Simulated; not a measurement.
# Ga2O3: freezing in a mode, part 2 of 2

Aim: for Ga2O3, freeze in mode 11 at growing amplitude.

DFT PBE, scalar-relativistic, plane waves, PAW. Earlier steps stand in the parts before.

### 11 Point x = -0.075 Å

Contents of input.yaml:

```yaml
crystal:
  lattice:
    - [2.528724556, 1.4599598031, 4.5410352138]
    - [-2.528724556, 1.4599598031, 4.5410352138]
    - [0.0, -2.9199196063, 4.5410352138]
  atoms:
    - { symbol: Ga, position: [0.3428444137, 0.3561817734, 0.3685800746] }
    - { symbol: Ga, position: [0.1485859327, 0.1296250034, 0.1541828022] }
    - { symbol: Ga, position: [0.6571555863, 0.6438182266, 0.6314199254] }
    - { symbol: Ga, position: [0.8514140673, 0.8703749966, 0.8458171978] }
    - { symbol: O, position: [0.5450144638, 0.942942866, 0.2482514023] }
    - { symbol: O, position: [0.2506583033, 0.5694873307, 0.9350464333] }
    - { symbol: O, position: [0.9624907011, 0.2510902944, 0.5450182051] }
    - { symbol: O, position: [0.4549855362, 0.057057134, 0.7517485977] }
    - { symbol: O, position: [0.7493416967, 0.4305126693, 0.0649535667] }
    - { symbol: O, position: [0.0375092989, 0.7489097056, 0.4549817949] }
basis:
  ecutwfc: 420
kpoints:
  mp_grid: { grid: [6, 6, 6] }
hamiltonian:
  xc: pbe
scf:
  occupations: { method: gaussian, width: 0.05 }
output:
  forces: true
  stress: true
  eigenvalues: true
  write_density: true
  write_potential: true
  elf: true
  volumetric_format: npy
```

Started as:

```sh
> dft run input.yaml --threads 2 --pin off --max-ram 5120MiB --backend cpu --events-out ev --progress --plain --runs-dir out
```

Standard output:

```text
Warning: RAYON_NUM_THREADS=2 ignored (pool sized by the plan → 2); use --threads N
Engine: dft, aarch64-unknown-linux-gnu
Pseudopotentials: kind: paw
Pseudopotential: Ga, paw, valence charge 13, recommended cutoff 420 eV (normal), Ga.paw
Pseudopotential: O, paw, valence charge 6, recommended cutoff 420 eV (normal), O.paw
Functional definition: PBE
  parameter kappa = 0.804
  parameter beta = 0.06672455060314922
  exchange = pbe_x(kappa = kappa, mu = beta*pi^2/3)
  correlation = pbe_c(beta = beta)
Crystal: 10 atoms, lattice volume = 100.589 Å³
Basis set: ecut = 420 eV, 1929 PW (Γ), exchange–correlation on 80×80×80 points (8 copies of the dense FFT grid, shifted against one another)
Bands: 54, of which v1, the nominal top of the filled ones, is band 44 counted from 1 (43 counted from 0)
Symmetry: 2 space group operations
Space group: P-1 (ITA 2), of the structure as read, at distance tolerance 4.7e-5 Å
k-points: 112 of 216
Non-local potential: Ga, projectors of the file, l = 0: 2, l = 1: 2, l = 2: 3, l = 3: 1
Non-local potential: O, projectors of the file, l = 0: 2, l = 1: 2, l = 2: 1
PAW form: soft (Blöchl's): semilocal exchange-correlation on the pseudo side does not see the compensation charge
PAW one-centre angular grid: Ga, 590 points (default); XC on 64 Gauss nodes
PAW one-centre angular grid: O, 110 points (default); XC on 64 Gauss nodes
Initial density: superposition of atomic densities (neutral atoms: chi_scale 0, normalization atom), corrected by the library's trained network
Initial wavefunctions: pseudopotential atomic-orbital guess
Functional: x = pbe(κ = 0.804, μ = 0.2195149727645171), c = pbe(β = 0.06672455060314922)
SCF iter   1: F=—  HF=-18539.591026 eV  |F-HF|=—  |Δ(HF+E_count)|=         —  Δρ=1.18e-3  dr2=4.81e-4  ethr=1.77e-3  ⟨swp⟩=6.0  Hψ=22093  notcnv=0  defer=45
preconditioner: auto → Resta (q_TF=auto, 2.668 Å⁻¹)  ε∞=4.8  [insulator: Δε(μ)=2.239 eV  Ē_g=17.799 eV  σ=0.050 eV  W_gap=1.00  n_scr=26 (ndim 8)  ℏωp=34.7 eV  f_vac=0.017  D(μ)=0.00/eV (n_scr^D=0)  ε∞_Penn≈4.8]
SCF iter   2: F=—  HF=-18539.591445 eV  |F-HF|=—  |Δ(HF+E_count)|=   4.20e-4  Δρ=6.47e-4  dr2=1.56e-4  ethr=5.47e-7  ⟨swp⟩=2.6  Hψ=12227  notcnv=0  defer=232
SCF iter   3: F=—  HF=-18539.591898 eV  |F-HF|=—  |Δ(HF+E_count)|=   4.52e-4  Δρ=2.20e-4  dr2=3.23e-5  ethr=1.78e-7  ⟨swp⟩=2.0  Hψ=10459  notcnv=0  defer=232
SCF iter   4: F=—  HF=-18539.591886 eV  |F-HF|=—  |Δ(HF+E_count)|=   1.16e-5  Δρ=5.46e-5  dr2=2.13e-6  ethr=3.67e-8  ⟨swp⟩=2.0  Hψ=10124  notcnv=0  defer=232
SCF iter   5: F=—  HF=-18539.591889 eV  |F-HF|=—  |Δ(HF+E_count)|=   2.62e-6  Δρ=1.72e-5  dr2=2.80e-7  ethr=2.42e-9  ⟨swp⟩=2.0  Hψ=10104  notcnv=0  defer=232
SCF iter   6: F=-18539.591889 eV  HF=-18539.591889 eV  |F-HF|=2.76e-8  |Δ(HF+E_count)|=   2.03e-7  Δρ=1.00e-5  dr2=8.09e-8  ethr=1.14e-10  ⟨swp⟩=13.3  Hψ=44593  notcnv=0
SCF 1 converged in 6 iterations: F = -18539.591889 eV  dr2 = 8.09e-8
SCF converged after 6 iterations
Free energy (F): -18539.591889 eV
Harris-Foulkes:  -18539.591889 eV  (|F-HF|=2.76e-8)
Internal energy: -18539.591889 eV  (E = F + TS)
E sigma→0 (E₀):  -18539.591889 eV
Fermi energy:    9.873953 eV
--- Per-component energies (eV) ---
  E_band       = -39.990323
  E_kinetic    = 1517.664971
  E_local      = -8683.069812  (includes V_loc(G=0)·N_el)
  E_nonlocal   = 2022.693274
  E_hartree    = 3911.032409
  E_xc         = -711.387197
  E_vxc        = -789.100464  (∫ρ·V_xc dr)
  E_paw        = -8945.813543  (= ΣΔE_a)
  E_vpaw       = -1930.238503  (= ΣTr[D̂ρ^β])
  E_aug_tail   = 0.014430  (compensation charges beyond the density's cutoff)
  E_ewald      = -7650.726422
  E_smearing   = -0.000000  (= −TS)
  E_closure    = 0.000000  (closes the sum)
  Σ components = -18539.591889   (vs F -18539.591889, Δ=0.00e0)
--- Forces (eV/Å), atoms counted from 1 ---
  atom   1  Ga     0.75252055     1.04212657     0.19821903
  atom   2  Ga    -0.79115306     0.74085744    -0.15969310
  atom   3  Ga    -0.75252055    -1.04212657    -0.19821903
  atom   4  Ga     0.79115306    -0.74085744     0.15969310
  atom   5  O      0.18986831     0.05323981     0.30580845
  atom   6  O      0.10856353    -0.16661430    -0.04352842
  atom   7  O     -0.23808727    -0.32108093    -0.29144490
  atom   8  O     -0.18986831    -0.05323981    -0.30580845
  atom   9  O     -0.10856353     0.16661430     0.04352842
  atom  10  O      0.23808727     0.32108093     0.29144490
  max |Σ_I F_I| component: 2.78e-17 eV/Å
--- Stress (GPa, compression-positive) ---
        0.832394       0.586090      -1.907864
        0.586090       0.854829       0.248010
       -1.907865       0.248010       1.397492
  P = ⅓ Tr σ = 1.0282 GPa (10.282 kbar)
--- Band table (eV; the first three rows and the last of 112) ---
  k-point 0: bands = ["-10.1951", "-8.7180", "-8.4878", "-8.3018", "-7.8309", "-7.7091", "-4.1759", "-4.1572", "-4.1129", "-4.0659", "-4.0305", "-3.9857", "-3.9611", "-3.9399", "-3.9237", "-3.9121", "-3.8814", "-3.8677", "-3.8177", "-3.8081", "-3.8005", "-3.7877", "-3.6228", "-3.5200", "-3.0343", "-2.9873", "1.4711", "2.2159", "3.2811", "3.9174", "4.5048", "4.6967", "5.0271", "5.3860", "5.4464", "7.3481", "7.7523", "7.8461", "7.9343", "8.1639", "8.3582", "8.4107", "8.4321", "8.7003", "10.9952", "14.9785", "15.1681", "17.0719", "18.1355", "18.4289", "18.7642", "19.2576", "19.2781", "19.7149"]
  k-point 1: bands = ["-10.0897", "-8.7264", "-8.5462", "-8.3255", "-7.8899", "-7.7089", "-4.1614", "-4.1477", "-4.0967", "-4.0693", "-4.0281", "-3.9947", "-3.9524", "-3.9379", "-3.9305", "-3.9138", "-3.8876", "-3.8782", "-3.8239", "-3.8119", "-3.7871", "-3.7494", "-3.6283", "-3.5378", "-3.1176", "-3.0400", "1.6031", "2.1760", "3.2410", "3.9812", "4.2279", "4.9751", "5.3880", "5.7335", "6.0613", "6.8422", "7.4313", "7.5292", "7.7384", "8.0538", "8.0603", "8.1710", "8.5700", "8.7034", "11.8645", "14.8849", "15.4688", "16.7500", "17.5128", "18.2287", "19.0064", "19.2263", "19.8749", "20.2158"]
  k-point 2: bands = ["-9.8150", "-8.8160", "-8.6669", "-8.3660", "-8.0055", "-7.7090", "-4.1346", "-4.1192", "-4.0784", "-4.0542", "-4.0194", "-4.0030", "-3.9660", "-3.9500", "-3.9290", "-3.9187", "-3.9034", "-3.8678", "-3.8425", "-3.8176", "-3.7822", "-3.6931", "-3.6296", "-3.5194", "-3.3121", "-3.1464", "1.8360", "2.4003", "2.8867", "4.0779", "4.7671", "5.3058", "5.5025", "6.1414", "6.4972", "6.5841", "6.9876", "7.1387", "7.4967", "7.6414", "7.8700", "7.9590", "8.5434", "8.6853", "13.3245", "14.7734", "15.3840", "15.9726", "17.4366", "17.9961", "18.8912", "19.7919", "19.8299", "20.0978"]
  k-point 111: bands = ["-9.4504", "-9.4183", "-8.4796", "-8.4110", "-7.8749", "-7.8394", "-4.1237", "-4.1178", "-4.0915", "-4.0903", "-4.0561", "-4.0525", "-3.9714", "-3.9670", "-3.9468", "-3.9445", "-3.8265", "-3.8261", "-3.8145", "-3.8131", "-3.7507", "-3.7506", "-3.4451", "-3.4398", "-3.3009", "-3.2930", "2.5560", "2.5565", "4.1100", "4.1527", "4.7010", "4.7827", "4.9191", "4.9387", "6.1883", "6.1965", "6.9982", "7.0650", "7.4116", "7.4353", "8.2982", "8.3211", "8.3710", "8.3797", "14.0740", "14.0762", "16.0967", "16.0971", "17.7519", "17.7528", "19.5666", "19.6047", "20.0121", "20.0301"]
```

It took 25 s on 2 threads of Arm Neoverse V1, shared host; peak memory 0.68 GiB.

Density in a lattice plane of the grid's cell (edges 5.40 and 5.40 Å, at 0.057 of the third edge), which holds O.

Ten even steps from '0' (0.03 e/Å³) to '9' (15.17 e/Å³):
```
000000000000000000000000
000000000100000000000000
000000001221000000000000
000000001333210000000000
000000000244320000000000
000000000123321000000000
000000000001211000000000
000000000000000000000000
000000000000000000000000
000000000000000000000000
000000000000000000000000
000000000000000000000000
000000000000000000000000
000100000001000000000000
002431000011110000000000
002796100001211000000000
001499310000111000000000
000124210000000000000000
000000000000000000000000
000000000000000000000000
```
Columns run along the first of these edges and rows up along the second, over one cell in 24 and 20 even steps from the bottom left corner. Atoms in the plane (fractional): O at (0.45, 0.75).

ELF in the same plane.

Ten even steps from '0' (0.02) to '9' (0.83):
```
000123456543111121110000
000024789987521111111100
000014799999973111111111
310002699866897311112223
542000379864699621112235
775300148986689951112246
787520014799999962111246
787641001368999862101235
677642000123566531000124
345431000011123210000012
122221001111111000000011
111110013444321000000111
111111125788753100000111
111111136899986310000011
110001125899999731000011
110000112699999962000001
111000012379999984100001
111100011136899986200000
001111111112467875310000
000112222211123443210000
```
Columns run along the first of these edges and rows up along the second, over one cell in 24 and 20 even steps from the bottom left corner. Atoms in the plane (fractional): O at (0.45, 0.75).

Both are smooth fields of the valence electrons: close to the nuclei they are not physical.

The highest ELF values outside the cores: 0.85 in the shell around O, 0.6 Å from O; 0.84 on the O–Ga line, 0.7 Å from O.

### 12 At x = 0.263 Å

Contents of input.yaml:

```yaml
crystal:
  lattice:
    - [2.528724556, 1.4599598031, 4.5410352138]
    - [-2.528724556, 1.4599598031, 4.5410352138]
    - [0.0, -2.9199196063, 4.5410352138]
  atoms:
    - { symbol: Ga, position: [0.4014539444, 0.3547731857, 0.3113791315] }
    - { symbol: Ga, position: [0.128539843, 0.1949030956, 0.1089507997] }
    - { symbol: Ga, position: [0.5985460556, 0.6452268143, 0.6886208685] }
    - { symbol: Ga, position: [0.871460157, 0.8050969044, 0.8910492003] }
    - { symbol: O, position: [0.5817293762, 0.9604199695, 0.256120092] }
    - { symbol: O, position: [0.2476959385, 0.4960743419, 0.988057484] }
    - { symbol: O, position: [0.8920025469, 0.2461839695, 0.5817162814] }
    - { symbol: O, position: [0.4182706238, 0.0395800305, 0.743879908] }
    - { symbol: O, position: [0.7523040615, 0.5039256581, 0.011942516] }
    - { symbol: O, position: [0.1079974531, 0.7538160305, 0.4182837186] }
basis:
  ecutwfc: 420
kpoints:
  mp_grid: { grid: [6, 6, 6] }
hamiltonian:
  xc: pbe
scf:
  occupations: { method: gaussian, width: 0.05 }
output:
  forces: true
  stress: true
  eigenvalues: true
```

Started as:

```sh
> dft run input.yaml --threads 2 --pin off --max-ram 5120MiB --backend cpu --events-out ev --progress --plain --runs-dir out
```

Standard output, cut to the lines that bear on the results:

```text
[...]
SCF converged after 7 iterations
Free energy (F): -18536.691419 eV
[...]
E sigma→0 (E₀):  -18536.691419 eV
Fermi energy:    10.146973 eV
[...]
--- Forces (eV/Å), atoms counted from 1 ---
  atom   1  Ga    -1.10599352    -3.78054671     1.55059665
  atom   2  Ga     4.81707280    -4.42563872    -3.42637498
  atom   3  Ga     1.10599352     3.78054671    -1.55059665
  atom   4  Ga    -4.81707280     4.42563872     3.42637498
  atom   5  O      1.34867704    -0.02143429    -1.04305906
  atom   6  O     -1.72348609     2.77662546     2.54572685
  atom   7  O     -0.02502310     0.05815109     0.02014580
  atom   8  O     -1.34867704     0.02143429     1.04305906
[...]
--- Stress (GPa, compression-positive) ---
        7.361743      -3.744945       6.175475
       -3.744943      10.817449       8.993029
        6.175477       8.993027      19.014518
  P = ⅓ Tr σ = 12.3979 GPa (123.979 kbar)
--- Band table (eV; the first three rows and the last of 112) ---
[...]
```

Wall time 19 s (2 threads of Arm Neoverse V1, shared host); peak memory 0.69 GiB.

### 13 The scan collected

Collected from the runs (energy zero: the undisturbed cell):

```
 x (Å)  ΔE (meV/cell)  force along the mode (eV/Å)  pressure (GPa)  gap on the mesh (eV)
-0.300         4668.5                       39.585            20.1                  1.44
-0.225         2322.7                       24.002            10.4                  1.69
-0.150          941.5                       13.495             4.3                  1.96
-0.075          222.3                        6.044             1.0                  2.24
 0.000            0.0                        0.000             0.0                  2.40
 0.075          220.3                       -5.957             1.0                  2.22
 0.150          918.8                      -12.917             3.9                  1.94
 0.225         2206.2                      -21.801             9.0                  1.64
 0.263         3122.8                      -27.195            12.4                  1.50
 0.300         4254.9                      -33.308            16.5                  1.35
```

### 14 Summary of results

What follows sums up all 2 parts.

| quantity | value |
| --- | --- |
| harmonic wavenumber of the mode | 267 cm⁻¹ |
| the same from the force at an amplitude of 0.075 Å | 271 cm⁻¹ |

The force at the smallest amplitude gives 271 cm⁻¹ against 267 cm⁻¹ from the phonon run, so the curve is close to a parabola there. The undisturbed cell stays the lowest of the sampled points. The gap on the mesh stays between 1.35 and 2.40 eV.
